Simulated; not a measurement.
# ZrHg3: stress in a strained cell

ZrHg3 is deformed so: equal xy, yz and zx engineering shear strains of +1 %. What stress and forces result, by LAPW, PAW and all-electron datasets made for the crystal?

Computed with an electronic-structure code (DFT PBEsol, scalar-relativistic, unless a step's input says otherwise).

## (1) The system as given

Symmetry: Pm-3m, No. 221, cubic system. Conventional cell: a = 4.365 Å, b = 4.365 Å, c = 4.365 Å, α = 90.00°, β = 90.00°, γ = 90.00°. Zr (site symmetry m-3m) is surrounded by 12 Hg at 3.09 Å. Hg (site symmetry 4/mmm) has 8 Hg at 3.09 Å and 4 Zr at 3.09 Å as nearest neighbours.

As a file:

```cif
data_structure
_symmetry_space_group_name_H-M 'P 1'
_symmetry_Int_Tables_number 1
_cell_length_a 4.3652
_cell_length_b 4.3652
_cell_length_c 4.3652
_cell_angle_alpha 90.000
_cell_angle_beta 90.000
_cell_angle_gamma 90.000
_cell_volume 83.18
loop_
_atom_site_label
_atom_site_type_symbol
_atom_site_fract_x
_atom_site_fract_y
_atom_site_fract_z
_atom_site_occupancy
Zr1 Zr 0.00000 0.00000 0.00000 1
Hg1 Hg 0.00000 0.50000 0.50000 1
Hg2 Hg 0.50000 0.00000 0.50000 1
Hg3 Hg 0.50000 0.50000 0.00000 1
```

Atoms are numbered in the order of the input: Zr1, Hg2, Hg3, Hg4.

## (2) After the deformation

Space group Pm-3m before, R-3m after.

## (3) Full-potential LAPW

Contents of input.yaml:

```yaml
crystal:
  lattice:
    - [4.3652, 0.021826, 0.021826]
    - [0.021826, 4.3652, 0.021826]
    - [0.021826, 0.021826, 4.3652]
  atoms:
    - { symbol: Zr, position: [0.0, 0.0, 0.0] }
    - { symbol: Hg, position: [0.0, 0.5, 0.5] }
    - { symbol: Hg, position: [0.5, 0.0, 0.5] }
    - { symbol: Hg, position: [0.5, 0.5, 0.0] }
kpoints:
  mp_grid: { grid: [8, 8, 8] }
  band_path:
    path:
      - [0.0, 0.0, 0.0]
      - [0.5, 0.5, 0.5]
      - [0.5098274679, 0.4901725321, 0.5]
      - [0.5, -0.4901725321, 0.4901725321]
      - [0.5, 0.0, 0.0]
      - [0.0, 0.0, 0.0]
      - [0.4950862661, -0.4950862661, 0.0]
      - [0.5049137339, 0.0, 0.4950862661]
      - [0.5, 0.0, 0.5]
    npoints: 5
scf:
  occupations: { method: fermi_dirac, width: 0.05 }
hamiltonian:
  xc: pbesol
  pseudopotentials: { kind: all_electron, lapw: { basis_error: 0.0005 } }
output:
  forces: true
  stress: true
  eigenvalues: true
```

The run is started by

```sh
$ dft run input.yaml --threads 1 --pin off --max-ram 4096MiB --backend cpu --events-out ev --progress --plain --runs-dir out
```

The program printed, shortened:

```text
LAPW: plane waves up to 7.787 Å⁻¹, error target 5.0e-4 eV per atom; small_component_spin mean_spin; Zr in spheres of 1.536 Å, 28 of its electrons in bands, Dirac shells []; Hg in spheres of 1.536 Å, 34 of its electrons in bands, Dirac shells []
[...]
Pseudopotentials: kind: all_electron
Pseudopotential: Zr, LAPW, valence charge 28, Koelling and Harmon's equation, gaussian nucleus
Pseudopotential: Hg, LAPW, valence charge 34, Koelling and Harmon's equation, gaussian nucleus
Functional definition: PBEsol
[...]
Crystal: 4 atoms, lattice volume = 83.173 Å³
Basis set: ecut = 231.0210208136898 eV, 679 PW (Γ), exchange–correlation at level 2
Bands: 78, of which v1, the nominal top of the filled ones, is band 65 counted from 1 (64 counted from 0)
Symmetry: 12 space group operations
Space group: R-3m (ITA 166), of the structure as read, at distance tolerance 4.4e-5 Å
k-points: 65 of 512
[...]
SCF iter   1: F=—  HF=-1698927.080894 eV  |F-HF|=—  |Δ(HF+E_count)|=         —  Δρ=2.57e-2  dr2=1.62e0  ethr=1.24e-3  ⟨swp⟩=2.1  Hψ=30300  notcnv=0
[...]
the basis was enlarged: its passes take 317.9 KiB over the memory plan, 1 of 1 planned eigensolver slots
[...]
SCF iter  11: F=-1698926.030907 eV  HF=-1698926.030907 eV  |F-HF|=2.26e-8  |Δ(HF+E_count)|=   4.75e-8  Δρ=4.80e-6  dr2=2.54e-8  ethr=2.16e-10  ⟨swp⟩=2.0  Hψ=14794  notcnv=0
[...]
NSCF: frozen V_eff on 41 k-points
SCF converged after 11 iterations
Free energy (F): -1698926.030907 eV
[...]
E sigma→0 (E₀):  -1698926.014743 eV
Entropy (-TS):   -0.032327 eV (-8.082 meV/atom)
Fermi energy:    20.153497 eV
[...]
--- Forces (eV/Å), atoms counted from 1 ---
  atom   1  Zr    -0.00000000     0.00000000    -0.00000000
  atom   2  Hg     0.00000000     0.00000000     0.00000000
  atom   3  Hg    -0.00000000     0.00000000    -0.00000000
  atom   4  Hg    -0.00000000    -0.00000000     0.00000000
[...]
--- Stress (GPa, compression-positive) ---
       -0.205878      -0.466365      -0.466365
       -0.466365      -0.205878      -0.466365
       -0.466365      -0.466365      -0.205878
  P = ⅓ Tr σ = -0.2059 GPa (-2.059 kbar)
--- Band table (eV; the first three rows and the last of 65) ---
[...]
```

Wall time 94 s (1 thread of Intel Xeon Platinum 8488C (Sapphire Rapids), shared host); peak memory 0.96 GiB.

In short: pressure -0.21 GPa; no gap.

## (4) PAW with frozen cores

Contents of input.yaml:

```yaml
crystal:
  lattice:
    - [4.3652, 0.021826, 0.021826]
    - [0.021826, 4.3652, 0.021826]
    - [0.021826, 0.021826, 4.3652]
  atoms:
    - { symbol: Zr, position: [0.0, 0.0, 0.0] }
    - { symbol: Hg, position: [0.0, 0.5, 0.5] }
    - { symbol: Hg, position: [0.5, 0.0, 0.5] }
    - { symbol: Hg, position: [0.5, 0.5, 0.0] }
kpoints:
  mp_grid: { grid: [8, 8, 8] }
scf:
  occupations: { method: fermi_dirac, width: 0.05 }
hamiltonian:
  xc: pbesol
  pseudopotentials: { kind: paw }
output:
  forces: true
  stress: true
  eigenvalues: true
  efg: { contact_densities: true }
  write_density: true
  write_potential: true
  elf: true
  volumetric_format: npy
```

The run is started by

```sh
$ dft run input.yaml --threads 1 --pin off --max-ram 4096MiB --backend cpu --events-out ev --progress --plain --runs-dir out
```

The program printed:

```text
Zr, Hg: output.efg is read without spin–orbit coupling, which moves field gradients at and beside such atoms by some per cent and up to a factor of two; PAW files take it under magnetization.noncollinear and magnetization.spin_orbit
Engine: dft
Pseudopotentials: kind: paw
Pseudopotential: Zr, paw, valence charge 12, recommended cutoff 420 eV (normal)
Pseudopotential: Hg, paw, valence charge 20, recommended cutoff 420 eV (normal)
[... 1 set-up line as earlier in the session ...]
  exchange = pbesol_x
  correlation = pbesol_c
Crystal: 4 atoms, lattice volume = 83.173 Å³
Basis set: ecut = 420 eV, 1623 PW (Γ), exchange–correlation on 60×60×60 points (8 copies of the dense FFT grid, shifted against one another)
Bands: 44, of which v1, the nominal top of the filled ones, is band 36 counted from 1 (35 counted from 0)
[... 2 set-up lines as earlier in the session ...]
k-points: 65 of 512
Non-local potential: Zr, projectors of the file, l = 0: 3, l = 1: 2, l = 2: 2, l = 3: 2
Non-local potential: Hg, projectors of the file, l = 0: 3, l = 1: 2, l = 2: 2, l = 3: 1
PAW form: soft (Blöchl's): semilocal exchange-correlation on the pseudo side does not see the compensation charge
PAW frozen core: Zr, regenerated for the run's functional, and the local potential with it (the file was generated under x = pbe(κ = 0.804, μ = 0.2195149727645171), c = pbe(β = 0.06672455060314922))
PAW frozen core: Hg, regenerated for the run's functional, and the local potential with it (the file was generated under x = pbe(κ = 0.804, μ = 0.2195149727645171), c = pbe(β = 0.06672455060314922))
PAW one-centre angular grid: Zr, 590 points (default); XC on 64 Gauss nodes
PAW one-centre angular grid: Hg, 590 points (default); XC on 64 Gauss nodes
Initial density: superposition of atomic densities (neutral atoms: chi_scale 0, normalization atom), corrected by the library's trained network
Initial wavefunctions: pseudopotential atomic-orbital guess
Functional: x = pbesol(κ = 0.804, μ = 0.12345679012345678), c = pbesol(β = 0.046)
SCF iter   1: F=—  HF=-45133.498094 eV  |F-HF|=—  |Δ(HF+E_count)|=         —  Δρ=5.86e-3  dr2=6.21e-2  ethr=1.77e-3  ⟨swp⟩=6.0  Hψ=9669  notcnv=0  defer=38
preconditioner: auto → Kerker (q_TF=auto, 2.663 Å⁻¹)  [metal: Δε(μ)=0.016 eV  Ē_g=12.485 eV  σ=0.050 eV  W_gap=0.08  n_scr=26 (ndim 8)  ℏωp=27.6 eV  f_vac=0.000  D(μ)=4.02/eV (n_scr^D=32)]
SCF iter   2: F=—  HF=-45133.488015 eV  |F-HF|=—  |Δ(HF+E_count)|=   1.01e-2  Δρ=2.85e-3  dr2=1.64e-2  ethr=8.62e-5  ⟨swp⟩=2.0  Hψ=3622  notcnv=0  defer=77
SCF iter   3: F=—  HF=-45133.484293 eV  |F-HF|=—  |Δ(HF+E_count)|=   3.72e-3  Δρ=7.03e-4  dr2=1.01e-3  ethr=2.28e-5  ⟨swp⟩=2.0  Hψ=3715  notcnv=0  defer=77
SCF iter   4: F=—  HF=-45133.483983 eV  |F-HF|=—  |Δ(HF+E_count)|=   3.10e-4  Δρ=2.19e-4  dr2=1.06e-4  ethr=1.41e-6  ⟨swp⟩=2.2  Hψ=4245  notcnv=0  defer=77
SCF iter   5: F=—  HF=-45133.483963 eV  |F-HF|=—  |Δ(HF+E_count)|=   1.97e-5  Δρ=8.27e-5  dr2=6.15e-6  ethr=1.47e-7  ⟨swp⟩=2.1  Hψ=4063  notcnv=0  defer=77
SCF iter   6: F=—  HF=-45133.483943 eV  |F-HF|=—  |Δ(HF+E_count)|=   2.06e-5  Δρ=2.24e-5  dr2=5.51e-7  ethr=8.55e-9  ⟨swp⟩=2.2  Hψ=4300  notcnv=0  defer=77
SCF iter   7: F=-45133.483943 eV  HF=-45133.483943 eV  |F-HF|=3.27e-9  |Δ(HF+E_count)|=   2.86e-8  Δρ=5.78e-6  dr2=2.73e-8  ethr=1.39e-10  ⟨swp⟩=12.0  Hψ=17303  notcnv=0
SCF 1 converged in 7 iterations: F = -45133.483943 eV  dr2 = 2.73e-8
SCF converged after 7 iterations
Free energy (F): -45133.483943 eV
Harris-Foulkes:  -45133.483943 eV  (|F-HF|=3.27e-9)
Internal energy: -45133.451619 eV  (E = F + TS)
E sigma→0 (E₀):  -45133.467781 eV
Entropy (-TS):   -0.032324 eV (-8.081 meV/atom)
Fermi energy:    16.992350 eV
--- Per-component energies (eV) ---
  E_band       = -1116.161243
  E_kinetic    = 2145.614405
  E_local      = -7794.756816  (includes V_loc(G=0)·N_el)
  E_nonlocal   = 305.145873
  E_hartree    = 3307.536575
  E_xc         = -820.544493
  E_vxc        = -979.851810  (∫ρ·V_xc dr)
  E_paw        = -32298.626454  (= ΣΔE_a)
  E_vpaw       = -1407.388669  (= ΣTr[D̂ρ^β])
  E_aug_tail   = 0.002677  (compensation charges beyond the density's cutoff)
  E_ewald      = -9978.975061
  E_core_change = 1.151674  (= ΣΔE_core)
  E_smearing   = -0.032324  (= −TS)
  E_closure    = -0.000000  (closes the sum)
  Σ components = -45133.483943   (vs F -45133.483943, Δ=0.00e0)
--- Forces (eV/Å), atoms counted from 1 ---
  atom   1  Zr     0.00000000     0.00000000    -0.00000000
  atom   2  Hg     0.00000000     0.00000000     0.00000000
  atom   3  Hg     0.00000000    -0.00000000    -0.00000000
  atom   4  Hg     0.00000000     0.00000000     0.00000000
  max |Σ_I F_I| component: 7.42e-29 eV/Å
--- Stress (GPa, compression-positive) ---
       -0.208274      -0.466320      -0.466320
       -0.466320      -0.208274      -0.466320
       -0.466320      -0.466320      -0.208274
  P = ⅓ Tr σ = -0.2083 GPa (-2.083 kbar)
--- PAW observables at the nuclei: V_zz in 10²¹ V/m², potentials from the cell's mean, atoms counted from 1 ---
  atom   1  Zr V_zz =    +0.771038   η = 0.0000   by run symmetry: allowed
            electrostatic potential = -5931.893583 V   contact ρ = 489700.243371 e/Å³
  atom   2  Hg V_zz =   +19.072549   η = 0.0565   by run symmetry: allowed
            electrostatic potential = -16797.837421 V   contact ρ = 14111757.692345 e/Å³
  atom   3  Hg V_zz =   +19.072549   η = 0.0565   by run symmetry: allowed
            electrostatic potential = -16797.837421 V   contact ρ = 14111757.692345 e/Å³
  atom   4  Hg V_zz =   +19.072549   η = 0.0565   by run symmetry: allowed
            electrostatic potential = -16797.837421 V   contact ρ = 14111757.692345 e/Å³
--- Band table (eV; the first three rows and the last of 65) ---
  k-point 0: bands = ["-98.1418", "-98.1394", "-98.1394", "-46.5398", "-46.5398", "-46.5397", "-46.5243", "-46.5215", "-46.5215", "-46.4857", "-46.4855", "-46.4855", "-32.2043", "-10.2444", "-10.2409", "-10.2409", "7.4426", "8.5979", "8.7004", "8.7137", "8.7137", "8.8267", "8.8267", "9.9490", "10.0142", "10.0142", "10.6467", "10.6467", "11.0677", "11.3021", "11.3021", "11.3024", "16.1081", "16.1081", "17.0085", "17.0635", "17.0635", "19.1865", "19.1865", "19.1944", "21.2516", "21.2516", "23.2717", "23.6463"]
  k-point 1: bands = ["-98.1417", "-98.1395", "-98.1394", "-46.5391", "-46.5389", "-46.5384", "-46.5246", "-46.5216", "-46.5215", "-46.4869", "-46.4863", "-46.4860", "-32.2041", "-10.2475", "-10.2429", "-10.2412", "7.5912", "8.6669", "8.7383", "8.7706", "8.7794", "8.8696", "8.9087", "9.9407", "10.0058", "10.0312", "10.5910", "10.6499", "11.0118", "11.1559", "11.1580", "11.3021", "14.9413", "16.1549", "16.9862", "17.0182", "17.7082", "19.1670", "19.3088", "19.3156", "20.4636", "21.5865", "23.6764", "23.8726"]
  k-point 2: bands = ["-98.1415", "-98.1397", "-98.1394", "-46.5374", "-46.5365", "-46.5348", "-46.5253", "-46.5218", "-46.5218", "-46.4905", "-46.4879", "-46.4875", "-32.2037", "-10.2586", "-10.2442", "-10.2420", "8.0065", "8.8203", "8.8535", "8.9583", "8.9711", "8.9972", "9.1360", "9.8618", "10.0307", "10.0652", "10.4432", "10.6481", "10.7931", "10.7947", "10.8636", "11.3020", "13.3102", "16.3065", "16.8010", "16.8331", "18.1673", "19.1146", "19.2005", "19.8019", "19.8359", "21.9726", "23.8762", "23.9448"]
  k-point 64: bands = ["-98.1404", "-98.1401", "-98.1401", "-46.5450", "-46.5450", "-46.5420", "-46.5316", "-46.5105", "-46.5062", "-46.5062", "-46.4789", "-46.4789", "-32.2022", "-10.2634", "-10.2591", "-10.2591", "8.5365", "8.5875", "8.5875", "8.7412", "9.5401", "9.5401", "9.6113", "10.0228", "10.0867", "10.0867", "10.2398", "10.2398", "11.0977", "11.0977", "11.1462", "14.2298", "14.4003", "14.4003", "14.7733", "15.6575", "15.7723", "15.7723", "19.2568", "19.2568", "21.0692", "21.1283", "21.1283", "21.6258"]
```

Wall time 11 s (1 thread of Intel Xeon Platinum 8488C (Sapphire Rapids), shared host); peak memory 0.59 GiB.

Read from it: pressure -0.21 GPa; no gap; Vzz Zr1 0.77 (η = 0.00), Hg2 19.07 (η = 0.06) (10²¹ V/m²).

The fields are shown in the conventional cell of this run's space group, carried over from its grid by interpolation.

Density in a lattice plane of the grid's cell (edges 6.14 and 6.14 Å, at 0.000 of the third edge), which holds Zr and Hg.

Ten even steps from ' ' (0.15 e/Å³) to '@' (17.45 e/Å³):
```
::....            ::++####==::            ..::::
..                ::--==--..              ......
                    ....                        
                                                
                                                
                                                
  ....                    ....                  
--==--::              ..--==--::              ..
####++::            ::==####++::            ::==
@@%%==..          ..==%%@@%%==..          ..==%%
##==::            ::++####==::            ::++##
--..              ::--==--..              ::--==
                    ....                    ....
                                                
                                                
                                                
                          ....                  
........              ..--==--::                
::::::..            ::==####++::            ....
..::..            ..==##@@##==..            ..::
```
Columns run along the first of these edges and rows up along the second, over one cell in 24 and 20 even steps from the bottom left corner. Atoms in the plane (fractional): Zr at (0.00, 0.00), Hg at (0.00, 0.50), Hg at (0.50, 0.50), Hg at (0.50, 1.00).

ELF in the same plane.

Ten even steps from ' ' (0.00) to '@' (0.81):
```
++%%@@++..::----==++**####**++==----::::**@@%%++
@@%%++::..------==++******++==----::..::##@@@@@@
**--::::::------==++++++==--------::..::++##%%%%
..::::----::::::----------::::----::::..::----::
----------::::::::::::::::::----------::......::
==--------::::::::::::::----------==----::::----
==++++++==--::::::::----==++++====------------==
******++==--::::::--==++******++==----::----==++
####**++==--::::--==++**####**++==--::::--==++**
@@%%**++==::::::==++**%%@@%%**++==::::::==++**%%
##**++==--::::--==++**####**++==--::::--==++**##
**++==----::----==++******++==--::::::--==++****
====------------====++++==----::::::::--==++++++
==----::::----==----------::::::::::::::--------
--::......::----------::::::::::::::::::--------
..::----::..::::----::::----------::::::----::::
**%%%%##++::..::--------==++++++==------::::::--
@@@@@@@@##::..::----==++******++==------..::++%%
++++%%@@**::::----==++**####**++==----::..++@@%%
  --@@@@==..----==++**%%@@%%**++==----..==@@@@--
```
Columns run along the first of these edges and rows up along the second, over one cell in 24 and 20 even steps from the bottom left corner. Atoms in the plane (fractional): Zr at (0.00, 0.00), Hg at (0.00, 0.50), Hg at (0.50, 0.50), Hg at (0.50, 1.00).

Both are smooth fields of the valence electrons: close to the nuclei they are not physical.

## (5) All-electron PAW on datasets made for the crystal

Changes to input.yaml since step 4:

```diff
@@ -16,3 +16,3 @@
   xc: pbesol
-  pseudopotentials: { kind: paw }
+  pseudopotentials: { kind: all_electron, datasets: crystal }
 output:
@@ -22,5 +22 @@
   efg: { contact_densities: true }
-  write_density: true
-  write_potential: true
-  elf: true
-  volumetric_format: npy
```

The run is started by

```sh
$ dft run input.yaml --threads 1 --pin off --max-ram 4096MiB --backend cpu --events-out ev --progress --plain --runs-dir out
```

The program printed, shortened:

```text
[...]
Zr, Hg: output.efg is read without spin–orbit coupling, which moves field gradients at and beside such atoms by some per cent and up to a factor of two; PAW files take it under magnetization.noncollinear and magnetization.spin_orbit
[...]
[... 1 set-up line as earlier in the session ...]
Pseudopotential: Zr, paw, valence charge 12, recommended cutoff 260 eV (normal), Koelling and Harmon's equation, gaussian nucleus
Pseudopotential: Hg, paw, valence charge 20, recommended cutoff 260 eV (normal), Koelling and Harmon's equation, gaussian nucleus
[... 1 set-up line as earlier in the session ...]
[...]
Crystal: 4 atoms, lattice volume = 83.173 Å³
Basis set: ecut = 260 eV, 769 PW (Γ), exchange–correlation on 48×48×48 points (8 copies of the dense FFT grid, shifted against one another)
Bands: 44, of which v1, the nominal top of the filled ones, is band 36 counted from 1 (35 counted from 0)
[...]
--- Stress (GPa, compression-positive) ---
       -0.205660      -0.466441      -0.466441
       -0.466441      -0.205660      -0.466441
       -0.466441      -0.466441      -0.205660
  P = ⅓ Tr σ = -0.2057 GPa (-2.057 kbar)
--- PAW observables at the nuclei: V_zz in 10²¹ V/m², potentials from the cell's mean, atoms counted from 1 ---
  atom   1  Zr V_zz =    +0.788131   η = 0.0000   by run symmetry: allowed
            electrostatic potential = -5930.052760 V   contact ρ = 489762.537401 e/Å³
  atom   2  Hg V_zz =   +19.033319   η = 0.0565   by run symmetry: allowed
            electrostatic potential = -16794.739798 V   contact ρ = 14102784.077052 e/Å³
  atom   3  Hg V_zz =   +19.033319   η = 0.0565   by run symmetry: allowed
            electrostatic potential = -16794.739797 V   contact ρ = 14102784.077037 e/Å³
  atom   4  Hg V_zz =   +19.033319   η = 0.0565   by run symmetry: allowed
            electrostatic potential = -16794.739797 V   contact ρ = 14102784.077038 e/Å³
--- Band table (eV; the first three rows and the last of 65) ---
[...]
```

It took 27 s on 1 thread of Intel Xeon Platinum 8488C (Sapphire Rapids), shared host; peak memory 0.85 GiB.

Result: pressure -0.21 GPa; no gap; Vzz Zr1 0.79 (η = 0.00), Hg2 19.03 (η = 0.06) (10²¹ V/m²).

## (6) Side by side

Stress (GPa, compression positive):

```csv
method,xx,yy,zz,yz,xz,xy
LAPW,-0.21,-0.21,-0.21,-0.47,-0.47,-0.47
PAW,-0.21,-0.21,-0.21,-0.47,-0.47,-0.47
crystal datasets,-0.21,-0.21,-0.21,-0.47,-0.47,-0.47
```

```
          method  pressure (GPa)  Vzz Zr1 (10²¹ V/m²)  Vzz Hg2 (10²¹ V/m²)  SCF cycles, all passes
            LAPW           -0.21                    –                    –                      11
             PAW           -0.21                 0.77                19.07                       7
crystal datasets           -0.21                 0.79                19.03                      11
```

## (7) Summary of results

```
                                 quantity                                              value
                                 pressure  LAPW -0.21, PAW -0.21, crystal datasets -0.21 GPa
largest shear or deviatoric stress (LAPW)                                           0.47 GPa
```

In words: The largest part of the stress beyond the pressure is 0.47 GPa in size; the atoms are carried along and not relaxed. No run of the undeformed cell stands beside it, so the pressure holds what the given cell had before the change. PAW: stress within 0.01 GPa of LAPW. Crystal datasets: stress within 0.01 GPa of LAPW. Spin-orbit coupling is left out, though the cell holds Hg; in elements this heavy it can shift bands and gaps by tenths of an eV.
